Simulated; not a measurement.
**C4H2Cl2Ti: a spread of methods and bases**

How do the results and run time of C4H2Cl2Ti respond when the settings are drawn wide?

Program: an electronic-structure code, Gaussian basis. Level of theory: the settings change from run to run. These are calculated values, not measurements.

## 1. The molecule

An earlier PBE0-D4 in a triple-zeta def2 set relaxation fixed the geometry.

SMILES `C#[C][Ti]([Cl])([Cl])[C]#C`, 9 atoms, charge 0, spin multiplicity 1.

Atoms are counted from 1 here; the program's logs count them from 0.

Bond lengths: C1–C2 1.216 Å, C1–H8 1.067 Å, C2–Ti3 1.997 Å, Ti3–Cl4 2.167 Å, Ti3–Cl5 2.167 Å, Ti3–C6 1.997 Å, C6–C7 1.216 Å, C7–H9 1.067 Å. Angles: C2–C1–H8 179.8°, C1–C2–Ti3 179.6°, C2–Ti3–Cl4 109.2°, C2–Ti3–Cl5 109.1°, C2–Ti3–C6 106.6°, Cl4–Ti3–Cl5 113.4°, Cl4–Ti3–C6 109.2°, Cl5–Ti3–C6 109.2°, Ti3–C6–C7 179.4°, C6–C7–H9 179.8°.

## 2. B3LYP5/aug-pcseg-2

This run has multiplicity 3, finite nuclei.

in.yaml reads:

```yaml
crystal:
  periodic: [false, false, false]
  atoms:
    - {symbol: C, position_ang: [0.468434, -2.395744, 1.236529]}
    - {symbol: C, position_ang: [0.347624, -1.531062, 0.390525]}
    - {symbol: Ti, position_ang: [0.151832, -0.100806, -0.988744]}
    - {symbol: Cl, position_ang: [-1.419529, -0.657446, -2.372931]}
    - {symbol: Cl, position_ang: [2.066616, 0.227547, -1.948294]}
    - {symbol: C, position_ang: [-0.387288, 1.558124, -0.017317]}
    - {symbol: C, position_ang: [-0.713224, 2.562691, 0.584851]}
    - {symbol: H, position_ang: [0.573340, -3.152688, 1.981754]}
    - {symbol: H, position_ang: [-0.999304, 3.442986, 1.116424]}
basis:
  gaussian: {orbitals: aug-pcseg-2, nuclear_model: gaussian}
magnetization: {spin_polarized: true, initial_magnetization: 2}
hamiltonian: {xc: {name: B3LYP5}}
output: {forces: true}
```

Launch:

```console
dft run in.yaml --threads 4 --pin off --events-out ev --progress --plain --max-ram 11315MiB
```

What it wrote:

```text
Functional definition: B3LYP5
  name "B3LYP5"
  cite "Stephens, Devlin, Chabalowski & Frisch, J. Phys. Chem. 98, 11623 (1994) doi:10.1021/j100096a001"
  cite "Becke, Phys. Rev. A 38, 3098 (1988) doi:10.1103/PhysRevA.38.3098"
  cite "Lee, Yang & Parr, Phys. Rev. B 37, 785 (1988) doi:10.1103/PhysRevB.37.785"
  cite "Vosko, Wilk & Nusair, Can. J. Phys. 58, 1200 (1980) doi:10.1139/p80-159"
  parameter a0 = 0.2
  parameter ax = 0.72
  parameter ac = 0.81
  exchange = (1 - a0 - ax)*slater_x + ax*b88_x + a0*exact_x
  correlation = (1 - ac)*vwn5_c + ac*lyp_c
2135 factors; their error is unknown
mean field evaluation 1: about -52313.0285 eV, gradient 5.9e1 eV
mean field evaluation 2: about -52150.1079 eV, gradient 1.6e2 eV
mean field evaluation 4: about -52319.5302 eV, gradient 6.3e1 eV
mean field evaluation 8: about -52334.1702 eV, gradient 2.9e0 eV
mean field evaluation 16: about -52334.3642 eV, gradient 1.2e-2 eV
mean field evaluation 32: about -52334.3642 eV, gradient 1.0e-4 eV
mean field evaluation 64: about -52333.9812 eV, gradient 7.0e0 eV
mean field -52334.36420930 eV, -1923.2524111858 hartree, gradient 5.1e-6 eV, S^2 2.010650; 8 other end points of the search recorded, 0 dependent functions left out
the calculation of the forces begins
reference -52334.36456674 eV, -1923.2524243214 hartree; 42, 40 occupied and 369, 371 virtual orbitals, 2135 factors
Total energy: -52334.36456674 eV, -1923.2524243214 hartree
Atom 0 at     0.468434    -2.395744     1.236529 Å, force     0.269873    -1.936152     1.881191 eV/Å
Atom 1 at     0.347624    -1.531062     0.390525 Å, force    -0.238721     1.100778    -0.377529 eV/Å
Atom 2 at     0.151832    -0.100806    -0.988744 Å, force     0.225877    -0.152620    -1.572144 eV/Å
Atom 3 at    -1.419529    -0.657446    -2.372931 Å, force    -0.991314    -0.320064    -0.637751 eV/Å
Atom 4 at     2.066616     0.227547    -1.948294 Å, force     1.141380     0.221380    -0.378647 eV/Å
Atom 5 at    -0.387288     1.558124    -0.017317 Å, force     0.297946    -1.145374    -0.083238 eV/Å
Atom 6 at    -0.713224     2.562691     0.584851 Å, force    -0.728378     2.248059     1.332769 eV/Å
Atom 7 at     0.573340    -3.152688     1.981754 Å, force     0.000989     0.037196    -0.088257 eV/Å
Atom 8 at    -0.999304     3.442986     1.116424 Å, force     0.022348    -0.053204    -0.076394 eV/Å
Dipole moment:    -0.130068     0.087807     0.904364 e Å
```

Wall time 4.6 min (4 threads of Arm Neoverse V2, shared host); peak memory 3.9 GiB.

Largest force 2.713 eV/Å, dipole 4.41 D, ⟨S²⟩ 2.011.

## 3. HSE06/def2-TZVPP

Options: atoms shaken by 0.15 Å, high accuracy, the search for lower states set to light.

in.yaml reads:

```yaml
crystal:
  periodic: [false, false, false]
  atoms:
    - {symbol: C, position_ang: [0.569367, -2.325958, 1.174628]}
    - {symbol: C, position_ang: [0.530099, -1.323498, 0.296384]}
    - {symbol: Ti, position_ang: [0.264477, -0.305618, -0.908148]}
    - {symbol: Cl, position_ang: [-1.560483, -0.447105, -2.360460]}
    - {symbol: Cl, position_ang: [2.047739, 0.073776, -1.806564]}
    - {symbol: C, position_ang: [-0.464143, 1.665580, -0.230887]}
    - {symbol: C, position_ang: [-0.593370, 2.584871, 0.507725]}
    - {symbol: H, position_ang: [0.742205, -3.386526, 2.050616]}
    - {symbol: H, position_ang: [-1.105316, 3.484582, 0.994409]}
basis:
  gaussian: {orbitals: def2-TZVPP}
hamiltonian: {xc: {name: HSE06}}
accuracy: high
scf: {lower_state_search: light}
output: {forces: true}
```

The command is unchanged.

What it wrote:

```text
Functional definition: HSE06
  name "HSE06"
  cite "Heyd, Scuseria & Ernzerhof, J. Chem. Phys. 118, 8207 (2003) doi:10.1063/1.1564060"
  cite "Krukau, Vydrov, Izmaylov & Scuseria, J. Chem. Phys. 125, 224106 (2006) doi:10.1063/1.2404663"
  cite "Heyd & Scuseria, J. Chem. Phys. 120, 7274 (2004) doi:10.1063/1.1668634"
  cite "Ernzerhof & Perdew, J. Chem. Phys. 109, 3313 (1998) doi:10.1063/1.476928"
  cite "Perdew, Burke & Ernzerhof, Phys. Rev. Lett. 77, 3865 (1996) doi:10.1103/PhysRevLett.77.3865"
  parent pbe
  parameter a = 0.25
  parameter omega = 0.11/bohr
  # The whole range is PBE's own exchange, as in plane waves. The composition of these papers is wPBEh.
  exchange = pbe_x - a*pbe_x_sr(omega) + a*exact_x_sr(omega)
  correlation = pbe_c
4865 factors; integrals over basis functions are off by at most 4.7e-8 eV
143 factors; integrals over basis functions are off by at most 1.4e-9 eV
mean field evaluation 1: about -52301.3704 eV, gradient 8.3e1 eV
mean field evaluation 2: about -52169.1486 eV, gradient 1.9e2 eV
mean field evaluation 4: about -52315.0875 eV, gradient 3.5e1 eV
mean field evaluation 8: about -52318.0630 eV, gradient 1.8e0 eV
mean field evaluation 16: about -52318.2916 eV, gradient 7.9e-3 eV
mean field -52318.29164018 eV, -1922.6617551649 hartree, gradient 8.6e-8 eV, S^2 0.000000; 0 other end points of the search recorded, 0 dependent functions left out
the calculation of the forces begins
reference -52318.29164481 eV, -1922.6617553349 hartree; 41, 41 occupied and 259, 259 virtual orbitals, 4865 factors
Total energy: -52318.29164481 eV, -1922.6617553349 hartree
Atom 0 at     0.569367    -2.325958     1.174628 Å, force     0.607125     1.347072    -1.433251 eV/Å
Atom 1 at     0.530099    -1.323498     0.296384 Å, force     2.411989   -14.890192    15.838468 eV/Å
Atom 2 at     0.264477    -0.305618    -0.908148 Å, force    -7.217969    11.296718   -10.508540 eV/Å
Atom 3 at    -1.560483    -0.447105    -2.360460 Å, force     1.102924    -0.532107     0.808739 eV/Å
Atom 4 at     2.047739     0.073776    -1.806564 Å, force     2.899465     0.412527    -1.377255 eV/Å
Atom 5 at    -0.464143     1.665580    -0.230887 Å, force     1.925342    -4.898703    -2.058971 eV/Å
Atom 6 at    -0.593370     2.584871     0.507725 Å, force    -2.426457     4.984129     2.844831 eV/Å
Atom 7 at     0.742205    -3.386526     2.050616 Å, force    -0.756935     4.090217    -3.341805 eV/Å
Atom 8 at    -1.105316     3.484582     0.994409 Å, force     1.454515    -1.809660    -0.772216 eV/Å
Dipole moment:     0.449163    -0.931696     0.915677 e Å
```

It took 42 s on 4 threads of Arm Neoverse V2, shared host; peak memory 2.8 GiB.

Largest force 21.872 eV/Å, dipole 6.64 D.

## 4. PBE/aug-pcseg-2

Set apart from the defaults: atoms shaken by 0.08 Å, relativity set to none.

in.yaml reads:

```yaml
crystal:
  periodic: [false, false, false]
  atoms:
    - {symbol: C, position_ang: [0.548059, -2.289127, 1.271900]}
    - {symbol: C, position_ang: [0.400901, -1.657097, 0.288522]}
    - {symbol: Ti, position_ang: [0.013181, -0.274395, -0.962220]}
    - {symbol: Cl, position_ang: [-1.382644, -0.569341, -2.381657]}
    - {symbol: Cl, position_ang: [2.029880, 0.193248, -2.018631]}
    - {symbol: C, position_ang: [-0.314943, 1.458328, -0.038464]}
    - {symbol: C, position_ang: [-0.661721, 2.619278, 0.642848]}
    - {symbol: H, position_ang: [0.549247, -2.963701, 1.942419]}
    - {symbol: H, position_ang: [-1.000281, 3.488796, 1.269696]}
basis:
  gaussian: {orbitals: aug-pcseg-2}
hamiltonian: {xc: {name: PBE}, pseudopotentials: {relativity: none}}
output: {forces: true}
```

Launched as before.

What it wrote:

```text
Functional definition: PBE
  name "PBE"
  cite "Perdew, Burke & Ernzerhof, Phys. Rev. Lett. 77, 3865 (1996) doi:10.1103/PhysRevLett.77.3865"
  parent pbe
  parameter kappa = 0.804
  parameter beta = 0.06672455060314922
  exchange = pbe_x(kappa = kappa, mu = beta*pi^2/3)
  correlation = pbe_c(beta = beta)
2053 factors; their error is unknown
mean field evaluation 1: about -52293.0258 eV, gradient 1.1e2 eV
mean field evaluation 2: about -51892.1951 eV, gradient 2.7e2 eV
mean field evaluation 4: about -52314.4093 eV, gradient 5.0e1 eV
mean field evaluation 8: about -52321.1373 eV, gradient 7.4e0 eV
mean field evaluation 16: about -52321.1942 eV, gradient 6.8e-2 eV
mean field -52321.19418635 eV, -1922.7684217692 hartree, gradient 3.0e-5 eV, S^2 0.000000; 0 other end points of the search recorded, 0 dependent functions left out
the calculation of the forces begins
reference -52321.19426924 eV, -1922.7684248155 hartree; 41, 41 occupied and 370, 370 virtual orbitals, 2053 factors
Total energy: -52321.19426924 eV, -1922.7684248155 hartree
Atom 0 at     0.548059    -2.289127     1.271900 Å, force     0.259914     1.110916    -0.642662 eV/Å
Atom 1 at     0.400901    -1.657097     0.288522 Å, force    -0.402651     1.467525    -2.709284 eV/Å
Atom 2 at     0.013181    -0.274395    -0.962220 Å, force     4.327916     2.809743     0.250098 eV/Å
Atom 3 at    -1.382644    -0.569341    -2.381657 Å, force    -3.003326    -0.825164    -2.737980 eV/Å
Atom 4 at     2.029880     0.193248    -2.018631 Å, force    -1.164208    -0.371241     0.574878 eV/Å
Atom 5 at    -0.314943     1.458328    -0.038464 Å, force    -2.521254     7.755617     4.724388 eV/Å
Atom 6 at    -0.661721     2.619278     0.642848 Å, force     1.689532    -6.480178    -3.521049 eV/Å
Atom 7 at     0.549247    -2.963701     1.942419 Å, force     0.280353    -4.379692     4.944424 eV/Å
Atom 8 at    -1.000281     3.488796     1.269696 Å, force     0.533723    -1.087526    -0.882813 eV/Å
Dipole moment:    -0.411399    -0.078824     0.499035 e Å
```

It took 13 s on 4 threads of Arm Neoverse V2, shared host; peak memory 1 GiB.

Largest force 9.425 eV/Å, dipole 3.13 D.

## 5. BHLYP/cc-pVTZ-DK

This run has charge +1, multiplicity 2, atoms shaken by 0.03 Å.

in.yaml reads:

```yaml
crystal:
  periodic: [false, false, false]
  atoms:
    - {symbol: C, position_ang: [0.511282, -2.346870, 1.235478]}
    - {symbol: C, position_ang: [0.339984, -1.570450, 0.446554]}
    - {symbol: Ti, position_ang: [0.132438, -0.089621, -0.987490]}
    - {symbol: Cl, position_ang: [-1.396677, -0.615341, -2.367549]}
    - {symbol: Cl, position_ang: [2.104359, 0.214751, -1.964468]}
    - {symbol: C, position_ang: [-0.430455, 1.559299, 0.052578]}
    - {symbol: C, position_ang: [-0.726929, 2.536181, 0.615985]}
    - {symbol: H, position_ang: [0.565031, -3.111822, 1.979916]}
    - {symbol: H, position_ang: [-1.010384, 3.451567, 1.057532]}
basis:
  gaussian: {orbitals: cc-pVTZ-DK}
total_charge: 1
magnetization: {spin_polarized: true, initial_magnetization: 1}
hamiltonian: {xc: {name: BHLYP}}
```

Launched as before.

What it wrote:

```text
Functional definition: BHLYP
  name "BHLYP"
  cite "Becke, J. Chem. Phys. 98, 1372 (1993) doi:10.1063/1.464304"
  cite "Becke, Phys. Rev. A 38, 3098 (1988) doi:10.1103/PhysRevA.38.3098"
  cite "Lee, Yang & Parr, Phys. Rev. B 37, 785 (1988) doi:10.1103/PhysRevB.37.785"
  parameter a = 0.5
  exchange = (1 - a)*b88_x + a*exact_x
  correlation = lyp_c
2249 factors; their error is unknown
mean field evaluation 1: about -52509.8693 eV, gradient 5.5e1 eV
mean field evaluation 2: about -52100.7508 eV, gradient 3.4e2 eV
mean field evaluation 4: about -52520.8259 eV, gradient 2.8e1 eV
mean field evaluation 8: about -52525.7260 eV, gradient 1.4e0 eV
mean field evaluation 16: about -52525.7576 eV, gradient 1.4e-1 eV
mean field evaluation 32: about -52526.4348 eV, gradient 3.5e-3 eV
mean field evaluation 64: about -52526.4348 eV, gradient 1.2e-5 eV
mean field -52526.43484184 eV, -1930.3108767414 hartree, gradient 8.6e-6 eV, S^2 0.807670; 6 other end points of the search recorded, 0 dependent functions left out
reference -52526.43506795 eV, -1930.3108850506 hartree; 41, 40 occupied and 243, 244 virtual orbitals, 2249 factors
Total energy: -52526.43506795 eV, -1930.3108850506 hartree
Relativity: scalar
```

It took 82 s on 4 threads of Arm Neoverse V2, shared host; peak memory 2.3 GiB.

⟨S²⟩ 0.808.

(Part 1 of 2 ends here.)
